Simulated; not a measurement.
# Si: As on a Si site, part 3 of 3

Aim: make an As on a Si site in a supercell of 32 atoms of Si, relax it, in the charges +1, 0, and find its formation energy, moment and surroundings.

DFT LDA, scalar-relativistic, plane waves, PAW.

## Step 12: The output, continued: As on a Si site (a), charge +0, atoms relaxed at the host's cell

Output, continued:

```text
SCF iter   4: F=-23641.418955 eV  HF=-23641.418955 eV  |F-HF|=2.26e-10  |Δ(HF+E_count)|=   2.80e-8  Δρ=5.12e-7 (↑5.11e-7 ↓5.12e-7)  dr2=7.21e-9  dr2_m=1.99e-11  M=0.000 μB ∫|m|=0.000 μB  ethr=7.19e-11  ⟨swp⟩=3.8  Hψ=11101  notcnv=0
the starting moments were not kept: the SCF closed with an absolute magnetisation of 1.2e-5 μB, where they sum to 1 μB in size (5 sites). That is at most 0.1 of that sum. Measured as dr2_m measures the in/out step, that magnetisation stands 1.1e-12 eV from none, at or under the dr2_threshold of 1.0e-7 eV: it is no larger than a step whose dr2_m would equal this threshold.
SCF 4 converged in 4 iterations: F = -23641.418955 eV  dr2 = 7.21e-9
relax step   4: F+E_penalty+E_count = -23641.41895533 eV  Δ(F+E_penalty+E_count) = -2.011e-6 eV  max|allowed force component| = 1.387e-2 eV/Å  Δτ_max = 0.0000 Å  (4 SCF iters, accepted)
SCF converged after 4 iterations
Magnetization: 0.0000 μB (69.5000 up, 69.5000 down)
Absolute magnetization: 0.0000 μB (∫|ρ↑−ρ↓|, with the PAW one-centre terms)
Spin contamination: 0.0000 ħ² per cell (⟨S²⟩ above its minimum at these occupations)
Per-site moments (μB) at R_I (Å): [(2.3860721909271624e-7, 0.9916507825989828), (-1.1344876985984142e-9, 0.9618895964999225), (1.2594301076605436e-7, 0.9636854970571781), (-1.0091441594905568e-8, 0.9619233995962799), (-2.5951709732637776e-8, 0.9619795003469911), (1.442244402854045e-8, 0.9618223655189769), (2.2101681271395635e-8, 0.9619072050672383), (1.2410062014746931e-7, 0.963729605530993), (-2.2638648942534555e-9, 0.9620155551153663), (-2.6145751816738446e-9, 0.9619631836789755), (1.2677770561526627e-7, 0.9635780245528299), (-1.6848731513540698e-9, 0.9619347106486336), (1.0930041353834172e-8, 0.961862981023528), (2.21227379254444e-8, 0.9619422598103565), (1.244965888018455e-9, 0.9619674415851794), (1.720424754992938e-8, 0.9618824088819172), (2.1924295657088004e-7, 0.963032921934041), (2.7664435994899606e-8, 0.9618895964999225), (2.8908253018571774e-8, 0.9620785203850328), (3.4088911897507425e-8, 0.961984445080335), (3.9008565392624116e-8, 0.9619422598103565), (2.846076828844522e-8, 0.9618223655189769), (2.193766155280154e-7, 0.9630433138799921), (2.5943637028496535e-8, 0.9620259135279063), (1.5519674018976706e-7, 0.9629400485141881), (2.5937788120921387e-8, 0.9619072050672383), (2.026978175168773e-8, 0.9619233995962799), (2.8865887355233378e-8, 0.9619347106486336), (1.8282677124468923e-7, 0.9631546021314445), (5.04238079419078e-8, 0.9620757808230723), (2.6508803659071617e-8, 0.961862981023528), (3.443655466418912e-8, 0.9618824088819172)]
Free energy (F): -23641.418955 eV
Harris-Foulkes:  -23641.418955 eV  (|F-HF|=2.26e-10)
Internal energy: -23641.416369 eV  (E = F + TS)
E sigma→0 (E₀):  -23641.417662 eV
Entropy (-TS):   -0.002586 eV (-0.081 meV/atom)
Fermi energy:    7.064596 eV
--- Per-component energies (eV) ---
  E_band       = -144.403088
  E_kinetic    = 1367.544999
  E_local      = -3623.608137  (includes V_loc(G=0)·N_el)
  E_nonlocal   = 175.940797
  E_hartree    = 1673.148881
  E_xc         = -1782.543072
  E_vxc        = -1546.443940  (∫ρ·V_xc dr)
  E_paw        = -16825.552394  (= ΣΔE_a)
  E_vpaw       = 135.864702  (= ΣTr[D̂ρ^β])
  E_aug_tail   = 0.000183  (compensation charges beyond the density's cutoff)
  E_ewald      = -4631.037110
  E_core_change = 4.689482  (= ΣΔE_core)
  E_smearing   = -0.002586  (= −TS)
  E_closure    = -0.000000  (closes the sum)
  Σ components = -23641.418955   (vs F -23641.418955, Δ=0.00e0)
--- Forces (eV/Å), atoms counted from 1 ---
  atom   1  As     0.00353091     0.01009116    -0.00397050
  atom   2  Si    -0.00148086     0.00551510    -0.00246655
  atom   3  Si     0.00331047     0.00119115     0.00433785
  atom   4  Si    -0.00458548    -0.00074380     0.00387661
  atom   5  Si     0.00091596    -0.00213366    -0.00180768
  atom   6  Si     0.00395908     0.00430552     0.00396739
  atom   7  Si    -0.00524703     0.00248923     0.00037486
  atom   8  Si     0.00325204     0.00165025     0.00362317
  atom   9  Si    -0.00027968     0.00627079     0.00058643
  atom  10  Si    -0.00111898     0.00219970    -0.00187967
  atom  11  Si     0.00295327     0.00357429     0.00354999
  atom  12  Si     0.00130497     0.00176162    -0.00517687
  atom  13  Si    -0.00114223     0.00207855    -0.00801095
  atom  14  Si     0.00077894    -0.00463500     0.00235923
  atom  15  Si     0.00133075     0.00071383    -0.00345171
  atom  16  Si     0.00505488     0.00176684     0.00165659
  atom  17  Si     0.01118409     0.00333348     0.01239936
  atom  18  Si    -0.00246471    -0.00593764     0.00011960
  atom  19  Si    -0.00424125    -0.00046065     0.00137949
  atom  20  Si     0.00281835    -0.00318082     0.00106860
  atom  21  Si     0.00157494    -0.00300728     0.00113659
  atom  22  Si    -0.00044159    -0.00198042    -0.00099599
  atom  23  Si    -0.01387007    -0.00526333     0.00280748
  atom  24  Si     0.00100546    -0.00248116     0.00040706
  atom  25  Si    -0.00804840     0.00071532    -0.00138795
  atom  26  Si    -0.00175932    -0.00228791    -0.00275249
  atom  27  Si     0.00019536    -0.00604487    -0.00006059
  atom  28  Si    -0.00108662    -0.00277705    -0.00237510
  atom  29  Si     0.00309889    -0.00650480    -0.00284715
  atom  30  Si     0.00070227     0.00278858    -0.00168935
  atom  31  Si    -0.00189858    -0.00118867    -0.00039152
  atom  32  Si     0.00070271    -0.00182227    -0.00436865
  max |Σ_I F_I| component: 1.76e-5 eV/Å
--- Band table (eV; the first three rows and the last of 28) ---
  k-point 0 ↑: bands = ["-29.7714", "-29.7714", "-29.7712", "-29.7606", "-29.7605", "-6.4149", "-5.2480", "-3.7269", "-3.7258", "-3.7251", "-3.6311", "-3.6309", "-3.6308", "-3.6260", "-3.6258", "-3.6253", "-3.5955", "-3.5951", "-1.9921", "-1.5618", "-1.5615", "-1.5613", "-1.5124", "-1.5123", "0.1271", "0.6771", "0.6782", "0.6789", "0.8418", "0.8421", "0.8425", "0.8508", "0.8509", "0.8518", "0.8652", "0.8655", "2.2313", "2.2320", "2.2321", "2.4600", "2.5026", "2.5026", "2.5276", "2.5277", "2.5280", "2.5426", "2.5427", "2.5432", "3.3500", "3.3504", "3.3505", "3.4710", "3.4712", "3.4714", "4.7718", "4.7727", "4.7732", "4.9654", "4.9660", "4.9665", "5.0281", "5.0283", "5.0357", "5.0553", "5.0554", "5.0559", "6.3005", "6.3010", "6.3019", "6.6418", "6.9348", "6.9349", "6.9351", "6.9877", "6.9878", "8.2660", "8.6041", "8.6050", "8.6058", "8.7252", "8.7255", "8.7257", "8.7481", "8.7483", "8.7488", "8.7981", "8.7983", "8.8800", "8.8805", "8.8813", "9.5735", "10.8443", "10.8456", "10.8459", "11.1293", "11.1297", "11.1479", "11.1483", "11.1487", "11.1621", "11.1625", "11.1626"]
[... 3 lines left out ...]
--- Relaxed structure (4 steps of the walk, 4 accepted, 0 SCFs on fresh bases) ---
  F+E_penalty+E_count = -23641.41895533 eV   max|allowed force component| = 1.387e-2 eV/Å
  atoms:
    - { symbol: As, position: [0.00025716400772683723, 0.4998727309438426, 0.7493979556544488] }
    - { symbol: Si, position: [0.24950249411899567, 0.2481148285889257, 0.7496932159206469] }
    - { symbol: Si, position: [0.5002646149620772, 7.482729527592824e-5, 0.7495219353206534] }
    - { symbol: Si, position: [0.7484192780117035, 0.5003015848311507, -0.0013322285484437396] }
    - { symbol: Si, position: [0.74856185807108, 0.7492053695382416, 0.7497521578462909] }
    - { symbol: Si, position: [0.00020611833785051659, 0.247994456886518, -0.001474322181790222] }
    - { symbol: Si, position: [0.2527179209051552, 0.0013399883831104603, 0.0017697012957560848] }
    - { symbol: Si, position: [0.5003015416319974, 0.5000131795252366, 0.24953474019255678] }
    - { symbol: Si, position: [0.5014306819942715, 0.7522118101979552, 0.0016249883762543826] }
    - { symbol: Si, position: [0.7516079615544932, 0.2511861116703985, 0.24864451923933817] }
    - { symbol: Si, position: [0.000412240276046541, 8.780284353875067e-5, 0.2495889779904725] }
    - { symbol: Si, position: [0.24952954189045035, 0.5002558519989287, 0.49763845462319767] }
    - { symbol: Si, position: [0.2527276248691755, 0.7521954100624133, 0.2507188737672619] }
    - { symbol: Si, position: [0.49908814988616956, 0.25120080946468515, 0.5006519024339888] }
    - { symbol: Si, position: [0.7514805932441591, -0.000900866181989507, 0.5007247501029952] }
    - { symbol: Si, position: [0.00029250072579856123, 0.7491080938220868, 0.4974572311988369] }
    - { symbol: Si, position: [0.7430087411102964, 0.24295682919141826, 0.49245661930702617] }
    - { symbol: Si, position: [0.0004970181794124173, -0.00013253858711539945, 0.499291766093564] }
    - { symbol: Si, position: [0.2507269489202584, 0.7505530283513612, 0.4995132237099471] }
    - { symbol: Si, position: [0.5000568685317814, 0.24981068364365663, 0.7497529731795378] }
    - { symbol: Si, position: [0.5000944971420465, 0.5003202419293666, 0.49931170397566693] }
    - { symbol: Si, position: [0.7498768864129537, -0.0003632190658630218, 0.7496079562082786] }
    - { symbol: Si, position: [0.0006911770014413209, 0.7571971236967021, 0.7497029709208587] }
    - { symbol: Si, position: [0.25065132750507474, 0.2500983257967155, -3.2803041280754074e-6] }
    - { symbol: Si, position: [0.257355920521418, 0.5001567867915466, 0.7496037821067982] }
    - { symbol: Si, position: [0.5010395523527167, 0.0006948755597140366, -0.00028962688433181727] }
    - { symbol: Si, position: [0.7503727053214108, 0.7506515006145051, 8.068961483676262e-5] }
    - { symbol: Si, position: [0.0006102514788417876, 0.24980138528018928, 0.24932321025749274] }
    - { symbol: Si, position: [0.00047580623571075176, 0.5002318251926471, 0.006588645550923561] }
    - { symbol: Si, position: [0.2504101127223971, 0.00044075061201804557, 0.24997670646580528] }
    - { symbol: Si, position: [0.5010435137341056, 0.7501604389670231, 0.25006607232494116] }
    - { symbol: Si, position: [0.7499540420429833, 0.5000673756557957, 0.2491860609403177] }
--- Löwdin populations: 32 sites ---
  site symbol       q [e]    m [muB]
     0     As     14.9639     0.0000
     1     Si      3.9721     0.0000
     2     Si      3.9666     0.0000
     3     Si      3.9721     0.0000
     4     Si      3.9722     0.0000
     5     Si      3.9721     0.0000
     6     Si      3.9721     0.0000
     7     Si      3.9666     0.0000
     8     Si      3.9721     0.0000
     9     Si      3.9721     0.0000
    10     Si      3.9666     0.0000
    11     Si      3.9721     0.0000
    12     Si      3.9721     0.0000
    13     Si      3.9721     0.0000
    14     Si      3.9721     0.0000
    15     Si      3.9721     0.0000
    16     Si      3.8969     0.0000
    17     Si      3.9667     0.0000
    18     Si      3.9667     0.0000
    19     Si      3.9667     0.0000
    20     Si      3.9667     0.0000
    21     Si      3.9667     0.0000
    22     Si      3.8971     0.0000
    23     Si      3.9667     0.0000
    24     Si      3.8970     0.0000
    25     Si      3.9667     0.0000
    26     Si      3.9666     0.0000
    27     Si      3.9667     0.0000
    28     Si      3.8971     0.0000
    29     Si      3.9667     0.0000
    30     Si      3.9667     0.0000
    31     Si      3.9667     0.0000
  spilling = 0.009226 (of n_electrons = 139.000000)
```

Wall time 4.6 min (4 threads of Arm Neoverse V2, shared host); peak memory 2.4 GiB.

The steps of the relaxation:

| step | energy from step 1 (eV/cell) | largest force component (eV/Å) |
| --- | --- | --- |
| 1 | 0.0000 | 2.0760 |
| 2 | -0.5457 | 0.6192 |
| 3 | -0.6064 | 0.0138 |
| 4 | -0.6064 | 0.0139 |

Step 1 is the start. Step 4 solves the same geometry again.

The atom that moved most is Si23, by 0.16 Å.

## Step 13: Relaxing the defect, charge +1

The start is the relaxed geometry of the nearest charge, nudged a little.

File input.yaml:

```yaml
crystal:
  lattice:
    - [5.4019422852, -5.4019422852, 5.4019422852]
    - [5.4019422852, 5.4019422852, -5.4019422852]
    - [-5.4019422852, 5.4019422852, 5.4019422852]
  atoms:
    - { symbol: As, position: [0.004319557, 0.4996741146, 0.7496098587] }
    - { symbol: Si, position: [0.2495024941, 0.2481148286, 0.7496932159] }
    - { symbol: Si, position: [0.500264615, 7.48273e-05, 0.7495219353] }
    - { symbol: Si, position: [0.748419278, 0.5003015848, -0.0013322285] }
    - { symbol: Si, position: [0.7485618581, 0.7492053695, 0.7497521578] }
    - { symbol: Si, position: [0.0002061183, 0.2479944569, -0.0014743222] }
    - { symbol: Si, position: [0.2527179209, 0.0013399884, 0.0017697013] }
    - { symbol: Si, position: [0.5003015416, 0.5000131795, 0.2495347402] }
    - { symbol: Si, position: [0.501430682, 0.7522118102, 0.0016249884] }
    - { symbol: Si, position: [0.7516079616, 0.2511861117, 0.2486445192] }
    - { symbol: Si, position: [0.0004122403, 8.78028e-05, 0.249588978] }
    - { symbol: Si, position: [0.2495295419, 0.500255852, 0.4976384546] }
    - { symbol: Si, position: [0.2527276249, 0.7521954101, 0.2507188738] }
    - { symbol: Si, position: [0.4990881499, 0.2512008095, 0.5006519024] }
    - { symbol: Si, position: [0.7514805932, -0.0009008662, 0.5007247501] }
    - { symbol: Si, position: [0.0002925007, 0.7491080938, 0.4974572312] }
    - { symbol: Si, position: [0.7376182517, 0.2413780757, 0.4911544568] }
    - { symbol: Si, position: [0.0004970182, -0.0001325386, 0.4992917661] }
    - { symbol: Si, position: [0.2507269489, 0.7505530284, 0.4995132237] }
    - { symbol: Si, position: [0.5000568685, 0.2498106836, 0.7497529732] }
    - { symbol: Si, position: [0.5000944971, 0.5003202419, 0.499311704] }
    - { symbol: Si, position: [0.7498768864, -0.0003632191, 0.7496079562] }
    - { symbol: Si, position: [0.0062629669, 0.7609857551, 0.7494941028] }
    - { symbol: Si, position: [0.2506513275, 0.2500983258, -3.2803e-06] }
    - { symbol: Si, position: [0.2560199764, 0.4999650214, 0.7480589885] }
    - { symbol: Si, position: [0.5010395524, 0.0006948756, -0.0002896269] }
    - { symbol: Si, position: [0.7503727053, 0.7506515006, 8.06896e-05] }
    - { symbol: Si, position: [0.0006102515, 0.2498013853, 0.2493232103] }
    - { symbol: Si, position: [0.0016677531, 0.49988455, 0.0058572646] }
    - { symbol: Si, position: [0.2504101127, 0.0004407506, 0.2499767065] }
    - { symbol: Si, position: [0.5010435137, 0.750160439, 0.2500660723] }
    - { symbol: Si, position: [0.749954042, 0.5000673757, 0.2491860609] }
  host:
    lattice:
      - [0.0, 2.7009711426, 2.7009711426]
      - [2.7009711426, 0.0, 2.7009711426]
      - [2.7009711426, 2.7009711426, 0.0]
    atoms:
      - { symbol: Si, position: [0.75, 0.75, 0.75] }
      - { symbol: Si, position: [0.5, 0.5, 0.5] }
total_charge: 1
basis:
  ecutwfc: 420
  xc_grid: 2
kpoints:
  mp_grid: { grid: [3, 3, 3], shift: [0.0, 0.0, 0.0] }
hamiltonian:
  xc: lda
scf:
  occupations: { method: gaussian, width: 0.02 }
output:
  forces: true
  stress: false
  eigenvalues: true
  charged_corrections:
    defect_position: [0.0, 0.5, 0.75]
    epsilon: [[13.2637, 0.0, 0.0], [0.0, 13.2637, 0.0], [0.0, 0.0, 13.2637]]
  write_density: true
  write_potential: true
  elf: true
  volumetric_format: npy
relax:
  adjacent_minimum: "off"
  f_tol: 0.025
  max_steps: 45
```

Command:

```bash
$ dft run input.yaml --threads 4 --pin off --max-ram 8192MiB --backend cpu --events-out ev --progress --plain --runs-dir out
```

The log of the run, shortened:

```text
Warning: RAYON_NUM_THREADS=4 ignored (pool sized by the plan → 4); use --threads N
[...]
[... 4 set-up lines as earlier in the session ...]
[...]
Crystal: 32 atoms, lattice volume = 630.536 Å³
[...]
Fermi energy:    6.501475 eV
[...]
--- Forces (eV/Å), atoms counted from 1 ---
  atom   1  As     0.00035886    -0.00090011     0.00228010
  atom   2  Si    -0.00100006     0.00067716    -0.00107773
  atom   3  Si     0.00037002     0.00017160     0.00128476
  atom   4  Si    -0.00084500     0.00003133    -0.00061239
  atom   5  Si    -0.00103185     0.00064769    -0.00142193
  atom   6  Si     0.00095192    -0.00028650     0.00060344
  atom   7  Si    -0.00088650    -0.00048220    -0.00098340
  atom   8  Si     0.00092242     0.00037042     0.00098586
[...]
```

## Step 14: The log goes on: As on a Si site (a), charge +1, atoms relaxed at the host's cell

Output, continued, shortened:

```text
  atom  28  Si    -0.00093460    -0.00023293    -0.00106442
  atom  29  Si    -0.00044276    -0.00022327    -0.00112780
  atom  30  Si     0.00071929     0.00032041     0.00001484
  atom  31  Si    -0.00084091     0.00035618    -0.00080121
  atom  32  Si     0.00062314     0.00008137     0.00008367
[...]
--- Charged-cell corrections in eV (Makov–Payne, q = +1.000 e, ε = 13.264) ---
[...]
    - { symbol: Si, position: [0.0006487766862698746, 0.24988825766411715, 0.2492081287399558] }
    - { symbol: Si, position: [0.0006194492311692446, 0.5002379825156886, 0.0060205974815861485] }
    - { symbol: Si, position: [0.2505177918551132, 0.0005186274933794608, 0.2498711143332239] }
    - { symbol: Si, position: [0.5009991877264817, 0.7502239677644111, 0.24990490047286146] }
    - { symbol: Si, position: [0.750136287064032, 0.5001513925564686, 0.2491403555588098] }
```

It took 2.2 min on 4 threads of Arm Neoverse V2, shared host; peak memory 1.9 GiB.

Step by step:

| step | energy from step 1 (eV/cell) | largest force component (eV/Å) |
| --- | --- | --- |
| 1 | 0.0000 | 0.7506 |
| 2 | -0.0477 | 0.1761 |
| 3 | -0.0513 | 0.0023 |
| 4 | -0.0513 | 0.0023 |

Step 1 is the start. Step 4 solves the same geometry again.

Largest move: Si23, 0.05 Å.

The maps below use the cell's axes, with the origin moved to put the defect at the centre.

Density in a lattice plane of the grid's cell (edges 9.36 and 9.36 Å, at 0.500 of the third edge), which holds As and Si.

Values in e/Å³, 12 rows by 12 columns:
```
 0.32  0.29  0.38  0.53  0.23  0.06  0.07  0.10  0.06  0.04  0.13  0.38
 0.07  0.08  0.32  0.54  0.32  0.26  0.30  0.33  0.09  0.04  0.08  0.12
 0.02  0.09  0.31  0.08  0.55  0.50  0.08  0.29  0.06  0.02  0.04  0.04
 0.04  0.14  0.37  0.31  0.29  0.35  0.47  0.21  0.05  0.06  0.10  0.06
 0.04  0.08  0.13  0.08  0.08  0.34  1.17  0.50  0.22  0.30  0.33  0.09
 0.03  0.04  0.04  0.02  0.10  1.87 26.02  0.97  0.46  0.07  0.30  0.06
 0.07  0.10  0.06  0.04  0.15  1.00  1.33  0.30  0.35  0.53  0.24  0.06
 0.30  0.32  0.09  0.04  0.08  0.13  0.08  0.08  0.31  0.54  0.32  0.24
 0.07  0.30  0.06  0.02  0.04  0.03  0.02  0.09  0.31  0.08  0.56  0.51
 0.53  0.23  0.06  0.07  0.10  0.06  0.04  0.14  0.37  0.32  0.30  0.38
 0.55  0.32  0.25  0.31  0.32  0.09  0.04  0.08  0.13  0.08  0.08  0.31
 0.06  0.56  0.51  0.07  0.29  0.06  0.02  0.04  0.04  0.02  0.08  0.32
```
Columns run along the first of these edges and rows up along the second, over one cell in 12 and 12 even steps from the bottom left corner. Atoms in the plane (fractional): As at (0.49, 0.49), Si at (0.24, 0.74), Si at (0.99, 0.99), Si at (0.74, 0.24), Si at (0.99, 0.24), Si at (0.75, 0.49), Si at (0.49, 0.75), Si at (0.24, 0.99).

ELF in the same plane.

Ten even steps from '0' (0.02) to '9' (0.95):
```
279963466300000000003542
467678996311233210013665
222589986555456520002443
001477547984246520000110
002432359983324310000000
003542279963455200000000
013665467668985211233210
002443222378876544566520
000110001466446774246510
000000002552137983424310
000000003553368853466300
233210003566555579997311
466520002444322489986555
246520000000001477547985
424310000000002442359983
466300000000003542279963
997311233210013665567679
986555466420002443222589
547985246410000110001477
459983424310000000001432
```
Columns run along the first of these edges and rows up along the second, over one cell in 24 and 20 even steps from the bottom left corner. Atoms in the plane (fractional): As at (0.49, 0.49), Si at (0.24, 0.74), Si at (0.99, 0.99), Si at (0.74, 0.24), Si at (0.99, 0.24), Si at (0.75, 0.49), Si at (0.49, 0.75), Si at (0.24, 0.99).

Both are smooth fields of the valence electrons: close to the nuclei they are not physical.

Outside the cores ELF peaks at 0.96 on the Si–Si line, 1.1 Å from Si; 0.89 on the Si–As line, 1.1 Å from Si.

## Step 15: Energies of the defect

| charge | E(defect cell) - E(host) (eV) | image and alignment correction (eV) | over the neutral state, Fermi level at the valence top (eV) | formation energy (eV) | moment over the host's (μB) | largest move (Å) | neighbours |
| --- | --- | --- | --- | --- | --- | --- | --- |
| +1 | -4171.620 | 0.327 | -0.398 | -0.05 | 0.00 | 0.06 | 4 Si at 2.40 Å |
| 0 | -4164.675 | 0.000 | 0.000 | 0.35 | 0.00 | 0.07 | 4 Si at 2.40 Å |

Atoms are taken from and returned to the elements' standard states: Si -608.647 eV, As -4773.670 eV an atom at this level. Charged cells are corrected for image charges with the static dielectric tensor and aligned with the host's potential at far atoms (dft place-levels); the valence top of the host lies at 6.219 eV on the runs' scale, and no band-filling term is added.

| Fermi level (eV) | charge +1 | charge 0 |
| --- | --- | --- |
| 0.00 | -0.05 | 0.35 |
| 0.11 | 0.06 | 0.35 |
| 0.22 | 0.17 | 0.35 |
| 0.33 | 0.28 | 0.35 |
| 0.44 | 0.39 | 0.35 |

## Step 16: Results

This closing draws on all 3 parts. Changes of volume or cell count from the first structure of part 1.

| quantity | value |
| --- | --- |
| relaxed cell (conventional) | a = 5.402 Å, b = 5.402 Å, c = 5.402 Å, α = 90.00°, β = 90.00°, γ = 90.00° |
| space group (0.01 Å) | Fd-3m (No. 227) |
| volume | 19.70 Å³/atom |
| host gap | 0.44 eV |
| formation energy, neutral | 0.35 eV |
| moment, neutral | 0.00 μB |
| nearest atoms after relaxation, one image of each, neutral | 4 Si at 2.40 Å |
| level (+1/0) above the valence top | 0.40 eV |
| step 5, run with mixing.algorithm broyden, mixing.beta 0.1 (against step 4) | 0.0 meV/atom |
| step 9, run with xc_grid 3, mp_grid.shift [0.5, 0.5, 0.5] (against step 8) | -0.1 meV/atom; the gap on the mesh goes from 0.58 to 0.88 eV |

What this shows: Relaxation lowered the volume by 2.3 %. The neutral defect costs 0.35 eV against the elements. The neutral defect adds no moment in this cell, where a carrier can spread over band states. Among the charges computed the stable one is +1 at the valence top, changing to 0 at 0.40 eV, in a gap of 0.44 eV. The alignment term, up to 0.14 eV here, is marked as doubtful by the program in a cell of this size. Levels are placed in the host's Kohn-Sham gap, which is usually too small at this level and squeezes them. With 32 host sites the defect feels its images, so energies are good to tenths of an eV at best. Other minima may exist. Where the defect's electrons or holes spill into a band, band filling in so small a cell adds more. Some runs ended without the moments they were started with.
